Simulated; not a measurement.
**Ge(SH)2H2 (GeH₄S₂): inputs that go wrong**

Aim: try 2 inputs for Ge(SH)2H2 (GeH₄S₂) as typed, read how each ends, and find what has to change.

Computed with an electronic-structure code, Gaussian basis. Level: the settings change from run to run.

## (1) The molecule

The structure was relaxed beforehand with PBE-D4 in a triple-zeta def2 set.

7 atoms, charge 0, spin multiplicity 1.

Atoms are counted from 1 here; the program's logs count them from 0.

Bond lengths: Ge1–S2 2.239 Å, Ge1–S4 2.239 Å, Ge1–H6 1.546 Å, Ge1–H7 1.546 Å, S2–H3 1.354 Å, S4–H5 1.354 Å. Angles: S2–Ge1–S4 112.3°, S2–Ge1–H6 112.0°, S2–Ge1–H7 104.1°, S4–Ge1–H6 104.1°, S4–Ge1–H7 112.0°, H6–Ge1–H7 112.5°, Ge1–S2–H3 93.6°, Ge1–S4–H5 93.6°.

## (2) Try 1

Contents of in.yaml:

```yaml
crystal:
  periodic: [false, false, false]
  atoms:
    - {symbol: Ge, position_ang: [-0.533717, 0.012543, -0.374549]}
    - {symbol: S, position_ang: [-0.582164, -0.040828, 1.863136]}
    - {symbol: H, position_ang: [0.146620, 1.093340, 1.991763]}
    - {symbol: S, position_ang: [1.554952, 0.017899, -1.180674]}
    - {symbol: H, position_ang: [1.887805, -1.140937, -0.563982]}
    - {symbol: H, position_ang: [-1.158467, 1.309933, -0.936654]}
    - {symbol: H, position_ang: [-1.315039, -1.251940, -0.799031]}
basis:
  gaussian: {orbitals: pcseg-2}
total_charge: 1
magnetization: {spin_polarized: true, initial_magnetization: 1}
hamiltonian: {xc: {name: CCSD(T)}, dispersion: rvv10}
scf: {lower_state_search: off}
```

Launch:

```sh
$ dft run in.yaml --threads 4 --pin off --events-out ev --progress --plain --max-ram 3916MiB
```

The log of the run:

```text
Error: YAML parse error: error: line 15 column 19: hamiltonian.xc: no functional is named "CCSD(T)"; the names, which are not case-sensitive, are SVWN5, SPW92, PBE, PBE0, PBEsol, revPBE, revPBE0, RPBE, rPW86-PBE, HSE06, wPBEh, LC-wPBE, HISS, HF, BLYP, B3LYP, B3LYP5, BHLYP, CAM-B3LYP, r2SCAN, r2SCANh, r2SCAN0, r2SCAN50, B97, wB97, wB97X, wB97X-V, B97M-V, wB97M-V, B2PLYP, B2GP-PLYP, PBE0-DH, PBE-QIDH
  --> <input>:15:19
   |
13 | total_charge: 1
14 | magnetization: {spin_polarized: true, initial_magnetization: 1}
15 | hamiltonian: {xc: {name: CCSD(T)}, dispersion: rvv10}
   |                   ^ hamiltonian.xc: no functional is named "CCSD(T)"; the names, which are not case-sensitive, are SVWN5, SPW92, PBE, PBE0, PBEsol, revPBE, revPBE0, RPBE, rPW86-PBE, HSE06, wPBEh, LC-wPBE, HISS, HF, BLYP, B3LYP, B3LYP5, BHLYP, CAM-B3LYP, r2SCAN, r2SCANh, r2SCAN0, r2SCAN50, B97, wB97, wB97X, wB97X-V, B97M-V, wB97M-V, B2PLYP, B2GP-PLYP, PBE0-DH, PBE-QIDH
16 | scf: {lower_state_search: off}
   |
```

Wall time 0.06 s (4 threads of Intel Xeon at 2.50GHz, shared host).

Diagnosis: Refused before any calculation. The method's name isn't one that the program takes here. It also asks for charge 1 and multiplicity 2, another species or state than the molecule above. Cure: set xc to hf, put the coupled-cluster method under correlation, and drop any dispersion key, and set charge and spin to those of the species named.

## (3) Try 2

Contents of in.yaml:

```yaml
crystal:
  periodic: [false, false, false]
  atoms:
    - {symbol: Ge, position_ang: [-0.320230, 0.008780, -0.262184]}
    - {symbol: S, position_ang: [-0.407515, -0.028580, 1.117882]}
    - {symbol: H, position_ang: [0.087972, 0.765338, 1.394234]}
    - {symbol: S, position_ang: [0.932971, 0.012530, -0.708404]}
    - {symbol: H, position_ang: [1.132683, -0.684562, -0.338389]}
    - {symbol: H, position_ang: [-0.810927, 0.785960, -0.561992]}
    - {symbol: H, position_ang: [-0.789024, -0.751164, -0.559321]}
basis:
  gaussian: {orbitals: def2-mTZVP, fitting: {mean_field: def2-universal-jkfit}, point_charges: [{charge: 1.00, position_ang: [5.299, -0.201, -0.912]}]}
magnetization: {spin_polarized: true, initial_magnetization: 2}
hamiltonian: {xc: {name: LC-wPBE}}
scf: {omitted_lower_state_checks: [starts]}
output: {forces: true}
```

Launched as before.

The log of the run (excerpt; [...] marks lines left out):

```text
Functional definition: LC-wPBE
  name "LC-wPBE"
  cite "Vydrov & Scuseria, J. Chem. Phys. 125, 234109 (2006) doi:10.1063/1.2409292"
  cite "Heyd & Scuseria, J. Chem. Phys. 120, 7274 (2004) doi:10.1063/1.1668634"
  cite "Ernzerhof & Perdew, J. Chem. Phys. 109, 3313 (1998) doi:10.1063/1.476928"
  cite "Perdew, Burke & Ernzerhof, Phys. Rev. Lett. 77, 3865 (1996) doi:10.1103/PhysRevLett.77.3865"
  parent pbe
[...]
594 factors; integrals over basis functions are off by at most 1.1e-1 eV
594 factors; integrals over basis functions are off by at most 5.8e-7 eV
[...]
mean field -78154.33179396 eV, -2872.1187185193 hartree, gradient 4.2e-5 eV, S^2 2.007041; 0 other end points of the search recorded, 0 dependent functions left out
[...]
reference -78154.33179397 eV, -2872.1187185196 hartree; 35, 33 occupied and 57, 59 virtual orbitals, 594 factors
Total energy: -78154.33179397 eV, -2872.1187185196 hartree
Atom 0 at    -0.320230     0.008780    -0.262184 Å, force   -58.088894     7.593022   -27.211255 eV/Å
Atom 1 at    -0.407515    -0.028580     1.117882 Å, force   -19.059666   -26.892724    86.185669 eV/Å
Atom 2 at     0.087972     0.765338     1.394234 Å, force    14.507653    24.531405     8.775327 eV/Å
Atom 3 at     0.932971     0.012530    -0.708404 Å, force    90.720876    59.440923   -67.444688 eV/Å
Atom 4 at     1.132683    -0.684562    -0.338389 Å, force    19.205878   -60.403295    30.113667 eV/Å
Atom 5 at    -0.810927     0.785960    -0.561992 Å, force   -22.135795    33.750553   -14.730489 eV/Å
Atom 6 at    -0.789024    -0.751164    -0.559321 Å, force   -25.082471   -38.057644   -15.695210 eV/Å
Dipole moment:    -0.389880    -0.073452     0.029704 e Å
Checks for a lower state left out: starts
```

Run time: 6.5 s. Hardware: 4 threads of Intel Xeon at 2.50GHz, shared host.

Diagnosis: It ended without an error, which proves nothing about the input. The geometry is squeezed well below its size. The shortest distance is 0.81 Å (S4–H5), against 1.35 Å in the relaxed molecule. It also asks for charge 0 and multiplicity 3, another species or state than the molecule above. Its energy is no property of the relaxed molecule. Fix: use the relaxed coordinates, and remove the point charge, and set charge and spin to those of the species named.

## (4) Summary

```csv
try,level,ended,cause,time
1,CCSD(T)/pcseg-2,refused,the method's name isn't one that the program takes here,0.06 s
2,LC-wPBE/def2-mTZVP,converged,the geometry is squeezed well below its size,6.5 s
```

1 refused, 1 converged. A refusal costs next to no computing time. The dangerous case is the input that converges on a wrong geometry, charge, spin, basis or grid: often only a look at the input shows it.
